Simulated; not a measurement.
**C₃H₄F₂Si: Born-Oppenheimer dynamics**

What does C₃H₄F₂Si do in its first 40 fs with a Langevin thermostat, with the temperature set to 700 K?

Program: an electronic-structure code, Gaussian basis. Level of theory: r2SCAN/def2-SVP. These are calculated values, not measurements.

### 1 Structure used throughout

The geometry comes from an earlier relaxation with PBE0-D4 in a triple-zeta def2 set; it is a stationary point, not always the lowest conformer.

SMILES `C=C=C(F)[SiH2]F`, 10 atoms, charge 0, spin multiplicity 1.

Atoms are counted from 1 here; the program's logs count them from 0.

Bond lengths: C1–C2 1.299 Å, C1–H7 1.086 Å, C1–H8 1.086 Å, C2–C3 1.305 Å, C3–F4 1.357 Å, C3–Si5 1.861 Å, Si5–F6 1.598 Å, Si5–H9 1.481 Å, Si5–H10 1.478 Å. Angles: C2–C1–H7 121.3°, C2–C1–H8 121.2°, H7–C1–H8 117.5°, C1–C2–C3 176.0°, C2–C3–F4 120.6°, C2–C3–Si5 122.0°, F4–C3–Si5 117.4°, C3–Si5–F6 110.2°, C3–Si5–H9 110.2°, C3–Si5–H10 107.6°, F6–Si5–H9 107.1°, F6–Si5–H10 108.9°, H9–Si5–H10 112.7°.

### 2 Dynamics

Contents of in.yaml:

```yaml
crystal:
  periodic: [false, false, false]
  atoms:
    - {symbol: C, position_ang: [-1.195783, -1.658607, 0.823925]}
    - {symbol: C, position_ang: [-0.167856, -0.934513, 0.499282]}
    - {symbol: C, position_ang: [0.807539, -0.144944, 0.139991]}
    - {symbol: F, position_ang: [2.096152, -0.472018, 0.412290]}
    - {symbol: Si, position_ang: [0.504661, 1.434482, -0.796115]}
    - {symbol: F, position_ang: [0.906225, 2.694313, 0.101036]}
    - {symbol: H, position_ang: [-1.583975, -2.419331, 0.153414]}
    - {symbol: H, position_ang: [-1.692019, -1.533083, 1.781582]}
    - {symbol: H, position_ang: [1.348539, 1.478185, -2.012089]}
    - {symbol: H, position_ang: [-0.940385, 1.504218, -1.100514]}
basis:
  gaussian: {orbitals: def2-SVP}
hamiltonian: {xc: {name: r2SCAN}}
md: {timestep: 2 fs, n_steps: 20, ensemble: nvt_langevin, temperature: 700, initial_velocities: maxwell_boltzmann, friction: 0.01, seed: 736}
```

On the command line:

```
> dft run in.yaml --threads 4 --pin off --events-out ev --progress --plain --max-ram 10444MiB
```

The log of the run, cut to the lines that bear on the results:

```text
Functional definition: r2SCAN
  name "r2SCAN"
  cite "Furness, Kaplan, Ning, Perdew & Sun, J. Phys. Chem. Lett. 11, 8208 (2020) doi:10.1021/acs.jpclett.0c02405"
  cite "Furness, Kaplan, Ning, Perdew & Sun, J. Phys. Chem. Lett. 11, 9248 (2020) doi:10.1021/acs.jpclett.0c03077"
  parent r2scan
[...]
1198 factors; their error is unknown
[...]
mean field -16472.77099180 eV, -605.3631683036 hartree, gradient 6.0e-6 eV, S^2 0.000000; 0 other end points of the search recorded, 0 dependent functions left out
[...]
reference -16472.77100101 eV, -605.3631686420 hartree; 27, 27 occupied and 81, 81 virtual orbitals, 1198 factors
md step     0: t =     0.00 fs  T =   630.0 K  F+E_penalty+E_count = -16472.77099180 eV  E_kin = 0.814338 eV  (29 SCF iters)
[...]
md step     5: t =    10.00 fs  T =   395.3 K  F+E_penalty+E_count = -16472.23587818 eV  E_kin = 0.510989 eV  (32 SCF iters)
[...]
md step    10: t =    20.00 fs  T =   605.2 K  F+E_penalty+E_count = -16472.31293218 eV  E_kin = 0.782299 eV  (32 SCF iters)
[...]
md step    15: t =    30.00 fs  T =   546.1 K  F+E_penalty+E_count = -16472.14877182 eV  E_kin = 0.705899 eV  (33 SCF iters)
[...]
md step    19: t =    38.00 fs  T =   529.6 K  F+E_penalty+E_count = -16471.93171211 eV  E_kin = 0.684597 eV  (33 SCF iters)
[...]
md step    20: t =    40.00 fs  T =   658.4 K  F+E_penalty+E_count = -16472.13900943 eV  E_kin = 0.851014 eV  (31 SCF iters)
Total energy: -16472.13901886 eV, -605.3399437263 hartree
Atom 0 at    -1.032795    -1.988210     0.641378 Å, force     2.311909    -0.859148    -4.099704 eV/Å
Atom 1 at    -0.231514    -1.008964     0.309691 Å, force     0.508787     1.567328    -0.074025 eV/Å
Atom 2 at     0.676970    -0.034297     0.093924 Å, force    -2.520659    -2.136047    -1.325057 eV/Å
Atom 3 at     1.897904    -0.416015     0.431208 Å, force     2.220010     0.466918     0.791116 eV/Å
Atom 4 at     0.545096     1.500142    -0.996422 Å, force     0.366867    -0.622354    -0.020699 eV/Å
Atom 5 at     1.017197     2.565320     0.112295 Å, force     0.402689     1.072007     0.121322 eV/Å
Atom 6 at    -1.032017    -2.877784    -0.071936 Å, force    -0.448701     0.849294     0.968048 eV/Å
Atom 7 at    -1.672747    -1.896203     1.420523 Å, force    -2.220003    -0.146767     2.991956 eV/Å
Atom 8 at     1.499284     1.501953    -2.204181 Å, force    -0.477225    -0.037485     0.748094 eV/Å
Atom 9 at    -0.841717     1.826467    -1.388631 Å, force    -0.143674    -0.153748    -0.101051 eV/Å
Dipole moment:    -0.369196    -0.230085    -0.268864 e Å
```

It took 42 s on 4 threads of Arm Neoverse V1, shared host.

### 3 Frames and traces

Step by step, with energies from the first frame:

```
time (fs)  T (K)  potential (meV)  C1–H7 (Å)
      0.0    630              0.0      1.086
      2.0    512            223.5      1.053
      4.0    535            269.6      1.092
      6.0    425            398.6      1.146
      8.0    458            374.1      1.146
     10.0    395            535.1      1.085
     12.0    372            701.4      1.027
     14.0    506            473.8      1.086
     16.0    512            570.5      1.170
     18.0    552            505.2      1.181
     20.0    605            458.1      1.111
     22.0    546            572.9      1.026
     24.0    607            385.8      1.068
     26.0    526            557.4      1.172
     28.0    458            646.8      1.203
     30.0    546            622.2      1.123
     32.0    546            696.2      1.007
     34.0    648            560.8      1.072
     36.0    446            922.3      1.194
     38.0    530            839.3      1.228
     40.0    658            632.0      1.140
```

Positions (Å) and forces (eV/Å) at 40.0 fs:

```xyz
10

C    -1.033   -1.988    0.641    2.312   -0.859   -4.100
C    -0.232   -1.009    0.310    0.509    1.567   -0.074
C     0.677   -0.034    0.094   -2.521   -2.136   -1.325
F     1.898   -0.416    0.431    2.220    0.467    0.791
Si    0.545    1.500   -0.996    0.367   -0.622   -0.021
F     1.017    2.565    0.112    0.403    1.072    0.121
H    -1.032   -2.878   -0.072   -0.449    0.849    0.968
H    -1.673   -1.896    1.421   -2.220   -0.147    2.992
H     1.499    1.502   -2.204   -0.477   -0.037    0.748
H    -0.842    1.826   -1.389   -0.144   -0.154   -0.101
```

### 4 What came out

| quantity | value |
| --- | --- |
| length | 20 steps of 2.0 fs |
| temperature, first and last frame | 630, 658 K |
| temperature, second half | mean 556 K, from 446 to 658 K |
| swing of the potential | 922 meV |
| range of C1–H7 | 1.007 to 1.228 Å |

What this shows: From 630 K at the start the temperature swings between 372 and 658 K: with 10 atoms it has no steady value yet; energy flows between kinetic and potential parts, and any thermostat adds or takes heat. C1–H7 swings most, by 0.22 Å; no bond breaks. A run of 40 fs gives no averages.
